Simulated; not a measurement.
# Co2ClO3 (R-3m): reference runs

Reference runs on Co2ClO3: the cell as given and a disturbed copy.

All numbers are computed with an electronic-structure code; they aren't measurements. Logs are shortened: lines on timing, memory, paths and dates and some standing lists are left out, and cuts for length are marked.

### 1 Starting point

It takes space group R-3m (No. 166, trigonal). Conventional cell: a = 6.485 Å, b = 6.485 Å, c = 13.101 Å, α = 90.00°, β = 90.00°, γ = 120.00°. Around Co (site symmetry 2/m) lie 4 O at 1.95 Å. Co (site symmetry -3m) has 6 O at 1.90 Å as nearest neighbours. Cl (site symmetry 3m) is surrounded by 3 Co at 2.47 Å. Around O (site symmetry m) lie 3 Co at 1.90 to 1.95 Å.

The cell comes from a database or a generator and needn't be the stable form of this composition.

### 2 Single point, PBE, collinear spin, ferromagnetic start

input.yaml

```yaml
crystal:
  lattice:
    - [3.2423490688, 1.8719711077, 4.3668813392]
    - [-3.2423490688, 1.8719711077, 4.3668813392]
    - [0.0, -3.7439422153, 4.3668813392]
  atoms:
    - { symbol: Co, position: [0.5, 0.0, 0.5], spin: 2.0 }
    - { symbol: Co, position: [0.0, 0.5, 0.5], spin: 2.0 }
    - { symbol: Co, position: [0.5, 0.5, 0.0], spin: 2.0 }
    - { symbol: Co, position: [0.5, 0.5, 0.5], spin: 2.0 }
    - { symbol: Cl, position: [0.210403, 0.210403, 0.210403] }
    - { symbol: Cl, position: [0.789597, 0.789597, 0.789597] }
    - { symbol: O, position: [0.665716, 0.276758, 0.276758] }
    - { symbol: O, position: [0.276758, 0.276758, 0.665716] }
    - { symbol: O, position: [0.276758, 0.665716, 0.276758] }
    - { symbol: O, position: [0.334284, 0.723242, 0.723242] }
    - { symbol: O, position: [0.723242, 0.723242, 0.334284] }
    - { symbol: O, position: [0.723242, 0.334284, 0.723242] }
hamiltonian:
  xc: pbe
  pseudopotentials: { kind: paw }
magnetization:
  spin_polarized: true
kpoints:
  mp_grid: { grid: [5, 5, 5] }
scf:
  occupations: { method: fermi_dirac, width: 0.05 }
output:
  forces: true
  stress: true
  eigenvalues: true
  write_density: true
  write_potential: true
  elf: true
  volumetric_format: npy
```

Potentials or basis: built-in PAW.

Started as:

```
$ dft run input.yaml --threads 4 --pin off --max-ram 11264MiB --backend cpu --events-out ev --progress --plain --runs-dir out
```

Log:

```text
Warning: RAYON_NUM_THREADS=4 ignored (pool sized by the plan → 4); use --threads N
Engine: dft, aarch64-unknown-linux-gnu
Pseudopotentials: kind: paw
Pseudopotential: Co, paw, valence charge 17, recommended cutoff 420 eV (normal), Co.paw
Pseudopotential: Cl, paw, valence charge 7, recommended cutoff 420 eV (normal), Cl.paw
Pseudopotential: O, paw, valence charge 6, recommended cutoff 420 eV (normal), O.paw
Functional definition: PBE
  parameter kappa = 0.804
  parameter beta = 0.06672455060314922
  exchange = pbe_x(kappa = kappa, mu = beta*pi^2/3)
  correlation = pbe_c(beta = beta)
Crystal: 12 atoms, lattice volume = 159.031 Å³
Basis set: ecut = 420 eV, 3117 PW (Γ), exchange–correlation on 80×80×80 points (8 copies of the dense FFT grid, shifted against one another)
Bands: 76, of which v1, the nominal top of the filled ones, is band 59 counted from 1 (58 counted from 0)
Symmetry: 12 space group operations
Space group: R-3m (ITA 166), of the structure as read, at distance tolerance 5.4e-5 Å
Magnetic group: BNS 166.97 (UNI 1327), of the structure as read, at distance tolerance 5.4e-5 Å
k-points: 19 of 125
Non-local potential: Co, projectors of the file, l = 0: 3, l = 1: 2, l = 2: 3, l = 3: 1
Non-local potential: Cl, projectors of the file, l = 0: 2, l = 1: 2, l = 2: 2
Non-local potential: O, projectors of the file, l = 0: 2, l = 1: 2, l = 2: 1
PAW form: soft (Blöchl's): semilocal exchange-correlation on the pseudo side does not see the compensation charge
PAW one-centre angular grid: Co, 590 points (default); XC on 64 Gauss nodes
PAW one-centre angular grid: Cl, 110 points (default); XC on 64 Gauss nodes
PAW one-centre angular grid: O, 110 points (default); XC on 64 Gauss nodes
Initial density: superposition of atomic densities (chi_scale 0.1, normalization cell, long waves kept (reshape's long-wave potential 0.17 eV rms))
Starting moments: Σ|m| = 8 μB on 4 of 12 sites
Initial wavefunctions: pseudopotential atomic-orbital guess
Functional: x = pbe(κ = 0.804, μ = 0.2195149727645171), c = pbe(β = 0.06672455060314922)
SCF iter   1: F=—  HF=-26059.643647 eV  |F-HF|=—  |Δ(HF+E_count)|=         —  Δρ=1.79e-1 (↑5.22e-2 ↓1.79e-1)  dr2=4.62e1  dr2_m=1.47e1  M=2.011 μB ∫|m|=2.534 μB  β_m=0.30  ethr=3.10e-3  ⟨swp⟩=6.3  Hψ=10885  notcnv=0  defer=20
Mixer restart at iter 1: flushing history
preconditioner: auto → Kerker (q_TF=auto, 2.596 Å⁻¹)  [metal: Δε(μ)=0.012 eV  Ē_g=10.244 eV  σ=0.050 eV  W_gap=0.06  n_scr=50 (ndim 8)  ℏωp=27.3 eV  f_vac=0.097  D(μ)=9.50/eV (n_scr^D=94)]
spin=Collinear: Kerker preconditioning applied to the charge; magnetization (m = ρ↑ − ρ↓) channel mixes plain (no charge-response kernel on spin).
SCF iter   2: F=—  HF=-26062.610939 eV  |F-HF|=—  |Δ(HF+E_count)|=    2.97e0  Δρ=8.65e-2 (↑7.02e-2 ↓8.65e-2)  dr2=8.44e0  dr2_m=7.50e0  M=2.030 μB ∫|m|=2.517 μB  β_m=0.43  ethr=3.10e-3  ⟨swp⟩=3.0  Hψ=6245  notcnv=0  defer=265
SCF iter   3: F=—  HF=-26062.191288 eV  |F-HF|=—  |Δ(HF+E_count)|=   4.20e-1  Δρ=4.88e-2 (↑2.42e-2 ↓4.88e-2)  dr2=4.73e0  dr2_m=1.52e0  M=2.074 μB ∫|m|=2.355 μB  β_m=0.50  ethr=3.10e-3  ⟨swp⟩=2.4  Hψ=4262  notcnv=0  defer=266
SCF iter   4: F=—  HF=-26061.781984 eV  |F-HF|=—  |Δ(HF+E_count)|=   4.09e-1  Δρ=1.30e-2 (↑1.30e-2 ↓1.28e-2)  dr2=8.72e-1  dr2_m=6.37e-2  M=2.027 μB ∫|m|=2.201 μB  β_m=0.75  ethr=3.10e-3  ⟨swp⟩=2.5  Hψ=4120  notcnv=0  defer=267
[... 15 lines left out ...]
SCF iter  20: F=-26061.867706 eV  HF=-26061.867706 eV  |F-HF|=1.05e-7  |Δ(HF+E_count)|=   9.52e-8  Δρ=9.15e-6 (↑9.15e-6 ↓2.76e-6)  dr2=1.67e-7  dr2_m=3.23e-8  M=1.899 μB ∫|m|=4.102 μB  β_m=0.95  ethr=5.75e-10  ⟨swp⟩=1.9  Hψ=3580  notcnv=0  defer=268
SCF iter  21: F=-26061.867706 eV  HF=-26061.867706 eV  |F-HF|=1.78e-8  |Δ(HF+E_count)|=  6.18e-11  Δρ=4.16e-6 (↑4.16e-6 ↓4.14e-6)  dr2=5.79e-8  dr2_m=8.40e-9  M=1.900 μB ∫|m|=4.102 μB  β_m=0.97  ethr=1.42e-10  ⟨swp⟩=2.6  Hψ=4867  notcnv=0  defer=268
SCF iter  22: F=-26061.867706 eV  HF=-26061.867706 eV  |F-HF|=2.39e-9  |Δ(HF+E_count)|=   1.20e-8  Δρ=1.52e-6 (↑1.52e-6 ↓1.41e-6)  dr2=6.80e-9  dr2_m=1.36e-9  M=1.900 μB ∫|m|=4.102 μB  ethr=4.91e-11  ⟨swp⟩=14.1  Hψ=20605  notcnv=0
SCF 1 converged in 22 iterations: F = -26061.867706 eV  dr2 = 6.80e-9
at 2 of the mixer's solves, the last at iteration 8, it left a direction of its history that read negative out of its fit and stepped the other way along it
SCF converged after 22 iterations
Magnetization: 1.8996 μB (59.9498 up, 58.0502 down)
Absolute magnetization: 4.1321 μB (∫|ρ↑−ρ↓|, with the PAW one-centre terms)
Spin contamination: 0.8597 ħ² per cell (⟨S²⟩ above its minimum at these occupations)
Per-site moments (μB) at R_I (Å): [(0.8451335267351945, 0.8057389122638061), (0.8451335267351953, 0.8057389122638061), (0.8451335267351945, 0.805738912263806), (-0.7346930955514156, 0.7852571699687996), (0.0020887605921711162, 1.0186226499666304), (0.002088760592171058, 1.0186226499666304), (-0.008299383544041939, 0.7852571699687998), (-0.008299383544041822, 0.7852571699687997), (-0.008299383544041911, 0.7852571699687998), (-0.008299383544041913, 0.7852571699687996), (-0.008299383544041888, 0.7852571699687998), (-0.008299383544041916, 0.7852571699687996)]
Free energy (F): -26061.867706 eV
Harris-Foulkes:  -26061.867706 eV  (|F-HF|=2.39e-9)
Internal energy: -26061.783652 eV  (E = F + TS)
E sigma→0 (E₀):  -26061.825679 eV
Entropy (-TS):   -0.084054 eV (-7.005 meV/atom)
Fermi energy:    6.677271 eV
--- Per-component energies (eV) ---
  E_band       = -1857.064765
  E_kinetic    = 3136.974877
  E_local      = -21608.289192  (includes V_loc(G=0)·N_el)
  E_nonlocal   = 2154.613032
  E_hartree    = 9093.704438
  E_xc         = -1277.180075
  E_vxc        = -1608.519486  (∫ρ·V_xc dr)
  E_paw        = -8303.909817  (= ΣΔE_a)
  E_vpaw       = -2119.268306  (= ΣTr[D̂ρ^β])
  E_aug_tail   = 0.014686  (compensation charges beyond the density's cutoff)
  E_ewald      = -9257.711601
  E_smearing   = -0.084054  (= −TS)
  E_closure    = -0.000000  (closes the sum)
  Σ components = -26061.867706   (vs F -26061.867706, Δ=0.00e0)
--- Forces (eV/Å), atoms counted from 1 ---
  atom   1  Co    -0.00000000     0.00000000    -0.00000000
  atom   2  Co    -0.00000000     0.00000000    -0.00000000
  atom   3  Co    -0.00000000     0.00000000    -0.00000000
  atom   4  Co    -0.00000000    -0.00000000    -0.00000000
  atom   5  Cl    -0.00000000     0.00000000     1.02338161
  atom   6  Cl    -0.00000000    -0.00000000    -1.02338161
  atom   7  O     -0.56669680    -0.32718255    -0.64602274
  atom   8  O      0.00000000     0.65436510    -0.64602274
  atom   9  O      0.56669680    -0.32718255    -0.64602274
  atom  10  O      0.56669680     0.32718255     0.64602274
  atom  11  O      0.00000000    -0.65436510     0.64602274
  atom  12  O     -0.56669680     0.32718255     0.64602274
  max |Σ_I F_I| component: 3.33e-16 eV/Å
--- Stress (GPa, compression-positive) ---
      -12.747410       0.000000       0.000000
        0.000000     -12.747410       0.000000
        0.000000       0.000000      -8.815628
  P = ⅓ Tr σ = -11.4368 GPa (-114.368 kbar)
--- Band table (eV; the first three rows and the last of 38) ---
  k-point 0 ↑: bands = ["-89.1088", "-89.1081", "-89.1081", "-88.5907", "-52.6172", "-52.6076", "-52.6076", "-52.5022", "-52.5022", "-52.4977", "-51.9892", "-51.9554", "-51.9545", "-51.9545", "-51.7723", "-51.7723", "-12.2741", "-11.1988", "-10.8921", "-10.8921", "-10.7635", "-10.7635", "-8.3897", "-8.2629", "0.5254", "0.5254", "0.5496", "0.7912", "1.7169", "1.7169", "1.8126", "1.9479", "1.9479", "2.0103", "2.6236", "2.6236", "3.2602", "3.5675", "3.5675", "3.5870", "3.5870", "3.8382", "3.9177", "4.4821", "4.4821", "4.8103", "4.8103", "5.2013", "5.2013", "5.3731", "5.4991", "5.5625", "5.5820", "5.5820", "5.6160", "5.6160", "5.7665", "5.9687", "5.9687", "6.0070", "7.2488", "7.2488", "7.6481", "8.0516", "8.0516", "8.8214", "9.0384", "9.0384", "12.4806", "15.0299", "15.0299", "15.2028", "15.2028", "15.9099", "16.7901", "16.7901"]
  k-point 1 ↑: bands = ["-89.1087", "-89.1082", "-89.1081", "-88.5907", "-52.6163", "-52.6083", "-52.6076", "-52.5022", "-52.5019", "-52.4981", "-51.9892", "-51.9554", "-51.9547", "-51.9545", "-51.7724", "-51.7723", "-12.2190", "-11.2639", "-10.8908", "-10.8769", "-10.7794", "-10.7651", "-8.3862", "-8.2890", "0.6186", "0.6536", "0.7655", "0.8887", "1.6558", "1.7516", "1.8262", "1.8348", "1.9687", "2.1172", "2.6344", "2.6773", "3.0213", "3.2454", "3.3201", "3.5325", "3.6135", "3.8229", "4.0317", "4.2591", "4.4500", "4.8437", "4.8764", "5.0246", "5.2589", "5.2915", "5.3595", "5.4984", "5.6446", "5.6548", "5.7040", "5.7660", "5.8594", "5.9847", "6.0851", "6.2561", "7.1781", "7.2420", "7.5295", "7.9869", "8.0457", "8.6690", "8.9413", "9.0229", "12.9376", "14.7758", "14.9947", "15.2276", "15.8266", "16.2190", "16.6020", "16.6836"]
  k-point 2 ↑: bands = ["-89.1086", "-89.1083", "-89.1081", "-88.5907", "-52.6145", "-52.6098", "-52.6076", "-52.5023", "-52.5010", "-52.4990", "-51.9890", "-51.9553", "-51.9550", "-51.9545", "-51.7726", "-51.7723", "-12.1092", "-11.3886", "-10.8887", "-10.8582", "-10.8007", "-10.7677", "-8.3726", "-8.3384", "0.7957", "0.8853", "1.0155", "1.3498", "1.5385", "1.6783", "1.7935", "1.8957", "2.0177", "2.2698", "2.6459", "2.6631", "2.7221", "2.7655", "2.9999", "3.4237", "3.5004", "3.5214", "4.1609", "4.2545", "4.3821", "4.3992", "4.9304", "4.9587", "5.2819", "5.3633", "5.4058", "5.5337", "5.7089", "5.7577", "5.8296", "5.9249", "6.0048", "6.0756", "6.1130", "6.6576", "7.0328", "7.2201", "7.2548", "7.8437", "8.0485", "8.3630", "8.8383", "8.9998", "13.9514", "14.7442", "15.0106", "15.4311", "15.5846", "16.1388", "16.8370", "16.9338"]
  k-point 18 ↓: bands = ["-89.5209", "-88.0259", "-88.0254", "-88.0253", "-52.8877", "-52.6820", "-52.6820", "-51.5538", "-51.5463", "-51.5455", "-51.3469", "-51.3465", "-51.3423", "-51.0032", "-51.0002", "-50.9999", "-11.8212", "-11.6619", "-10.9286", "-10.9237", "-10.7766", "-10.7666", "-8.4328", "-8.3785", "1.2450", "1.3768", "1.4245", "1.4643", "1.6859", "1.7629", "2.0739", "2.1229", "2.1473", "2.1770", "2.3318", "2.5650", "2.6927", "3.0277", "3.1431", "3.5218", "3.6596", "3.7183", "3.8188", "3.9215", "4.4863", "4.5699", "4.7897", "4.8290", "5.6998", "5.7027", "5.7063", "6.0173", "6.0991", "6.1731", "6.2735", "6.3210", "6.3862", "6.7290", "6.7831", "7.1510", "7.6268", "7.6614", "7.8136", "8.2057", "8.2227", "8.2865", "8.3419", "8.9832", "14.8152", "14.9218", "15.7421", "15.7456", "16.0242", "16.4051", "17.0752", "17.3180"]
```

It took 22 s on 4 threads of Arm Neoverse V2, shared host; peak memory 0.81 GiB.

Results:

```yaml
Free_energy: -26061.8677 eV
Pressure: -11.4 GPa
Largest_force: 1.023 eV/Å
Band_gap_on_the_k_mesh: none (metal or under the smearing width)
Net_moment: 1.90 μB per cell
Absolute_moment: 4.13 μB per cell
Site_moments: Co +0.85, -0.73; Cl +0.00; O -0.01 μB
```

Forces in eV/Å, atoms in the order of the input:
```
Co   0.000  0.000  0.000
Co   0.000  0.000  0.000
Co   0.000  0.000  0.000
Co   0.000  0.000  0.000
Cl   0.000  0.000  1.023
Cl   0.000  0.000 -1.023
O   -0.567 -0.327 -0.646
O    0.000  0.654 -0.646
O    0.567 -0.327 -0.646
O    0.567  0.327  0.646
O    0.000 -0.654  0.646
O   -0.567  0.327  0.646
```

Levels at points of the mesh, in eV from the Fermi level:
Spin up:
```tsv
k point	band 56	band 57	band 58	band 59	band 60	band 61	band 62	band 63	band 64	band 65
(0.00, 0.00, 0.00)	-1.06	-0.91	-0.71	-0.71	-0.67	0.57	0.57	0.97	1.37	1.37
```
Spin down:
```tsv
k point	band 54	band 55	band 56	band 57	band 58	band 59	band 60	band 61	band 62	band 63
(0.00, 0.00, 0.00)	-0.66	-0.64	-0.64	-0.36	-0.36	-0.31	0.36	1.20	1.20	1.50
```

Caveat: the pressure holds a Pulay correction of +0.5 GPa for the finite cutoff; semilocal functionals often make such compounds metallic where correlation or magnetic order opens a gap, which also shifts bond lengths; forces of over 1 eV/Å show positions far from the minimum, so gaps and moduli don't describe the material at rest; the starting moments weren't kept.

### 3 Single point, PBE, collinear spin, ferromagnetic start (atoms moved at random, drawn with an rms of 0.05 Å)

input.yaml

```yaml
crystal:
  lattice:
    - [3.2423490688, 1.8719711077, 4.3668813392]
    - [-3.2423490688, 1.8719711077, 4.3668813392]
    - [0.0, -3.7439422153, 4.3668813392]
  atoms:
    - { symbol: Co, position: [0.502935, -0.004646, 0.50177], spin: 2.0 }
    - { symbol: Co, position: [0.004915, 0.494847, 0.500087], spin: 2.0 }
    - { symbol: Co, position: [0.503677, 0.498169, 0.006955], spin: 2.0 }
    - { symbol: Co, position: [0.497667, 0.502072, 0.504014], spin: 2.0 }
    - { symbol: Cl, position: [0.200393, 0.211968, 0.212409] }
    - { symbol: Cl, position: [0.792157, 0.794236, 0.78473] }
    - { symbol: O, position: [0.661552, 0.283907, 0.274404] }
    - { symbol: O, position: [0.272638, 0.281743, 0.666185] }
    - { symbol: O, position: [0.268722, 0.668415, 0.281598] }
    - { symbol: O, position: [0.332548, 0.727463, 0.722338] }
    - { symbol: O, position: [0.712819, 0.728777, 0.331301] }
    - { symbol: O, position: [0.728761, 0.338421, 0.711581] }
hamiltonian:
  xc: pbe
  pseudopotentials: { kind: paw }
magnetization:
  spin_polarized: true
kpoints:
  mp_grid: { grid: [5, 5, 5] }
scf:
  occupations: { method: fermi_dirac, width: 0.05 }
output:
  forces: true
  stress: true
  eigenvalues: true
```

Potentials or basis: built-in PAW.

Started as:

```
$ dft run input.yaml --threads 4 --pin off --max-ram 11264MiB --backend cpu --events-out ev --progress --plain --runs-dir out
```

It took 4.2 min on 4 threads of Arm Neoverse V2, shared host; peak memory 1.7 GiB.

The run converged. Its results:

| Quantity | Value |
| --- | --- |
| Free energy | -26061.7499 eV |
| Pressure | -10.8 GPa |
| Largest force | 1.173 eV/Å |
| Band gap on the k mesh | none (metal or under the smearing width) |
| Net moment | 2.15 μB per cell |
| Absolute moment | 4.22 μB per cell |
| Site moments | Co +0.67, +0.56, +1.37, -0.69; Cl +0.02; O +0.05, +0.02, -0.01, -0.03 μB |

Forces on the atoms (eV/Å):
```
Co  -0.401  0.092  0.100
Co  -0.383  0.213 -0.191
Co  -0.311  0.300 -0.403
Co  -0.262  0.279 -0.097
Cl  -0.023 -0.313  1.130
Cl  -0.003  0.316 -1.057
O   -0.329 -0.575 -0.685
O    0.440  0.514 -0.682
O    0.699 -0.245 -0.552
O    0.775  0.098  0.737
O    0.332 -0.565  0.931
O   -0.535 -0.113  0.770
```

Stress tensor (GPa, compression positive):
```
-12.87  -0.21   0.23
 -0.21 -10.92   1.60
  0.23   1.60  -8.57
```

Levels at points of the mesh, in eV from the Fermi level:
Spin up:
```
           k point  band 58  band 59  band 60  band 61  band 62  band 63
(0.00, 0.00, 0.00)    -0.77    -0.72    -0.67     0.46     0.62     0.98
```
Spin down:
| k point | band 55 | band 56 | band 57 | band 58 | band 59 | band 60 | band 61 | band 62 |
| --- | --- | --- | --- | --- | --- | --- | --- | --- |
| (0.00, 0.00, 0.00) | -0.62 | -0.59 | -0.35 | -0.30 | -0.27 | 0.35 | 1.08 | 1.22 |

Caveat: the pressure holds a Pulay correction of +0.5 GPa for the finite cutoff; semilocal functionals often make such compounds metallic where correlation or magnetic order opens a gap, which also shifts bond lengths; the starting moments weren't kept.
